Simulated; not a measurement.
Input of a run:

The input input.yaml:

```yaml
crystal:
  lattice:
    - [-2.215, 2.215, 5.115]
    - [2.215, -2.215, 5.115]
    - [2.215, 2.215, -5.115]
  atoms:
    - { symbol: Au, position: [0.258688, 0.757275, 0.516899] }
    - { symbol: Au, position: [0.754192, 0.240363, 0.488721] }
    - { symbol: Ge, position: [0.621499, 0.620369, 0.005271] }
    - { symbol: Ge, position: [0.374918, 0.369904, -0.015302] }
    - { symbol: Ca, position: [0.000353, -0.003466, 0.00626] }
hamiltonian:
  xc: pbe
  pseudopotentials: { kind: paw }
kpoints:
  mp_grid: { grid: [9, 9, 9] }
scf:
  occupations: { method: fermi_dirac, width: 0.05 }
output:
  forces: true
  stress: true
  eigenvalues: true
```

Potentials or basis: built-in PAW.

Launch:

```console
$ dft run input.yaml --threads 2 --pin off --max-ram 5120MiB --backend cpu --events-out ev --progress --plain --runs-dir out
```

**Question.** What does it give for the largest force?

**Answer.** 0.679 eV/Å.

**Question.** Predict the band gap on the k mesh.

**Answer.** None (metal or under the smearing width).

**Question.** Predict the pressure.

**Answer.** 4.9 GPa.

Stress tensor (GPa, compression positive):
```
 4.91  0.02  1.51
 0.02  5.20 -0.02
 1.51 -0.02  4.67
```

Spin-orbit coupling is left out, which matters for the levels of Au.

The PBE single point behind this (5 atoms in its input) took 62 s of wall time on 2 threads of Arm Neoverse V2, with a peak memory of 1.3 GiB. The host was shared, so the time is rough. The program was a development build.
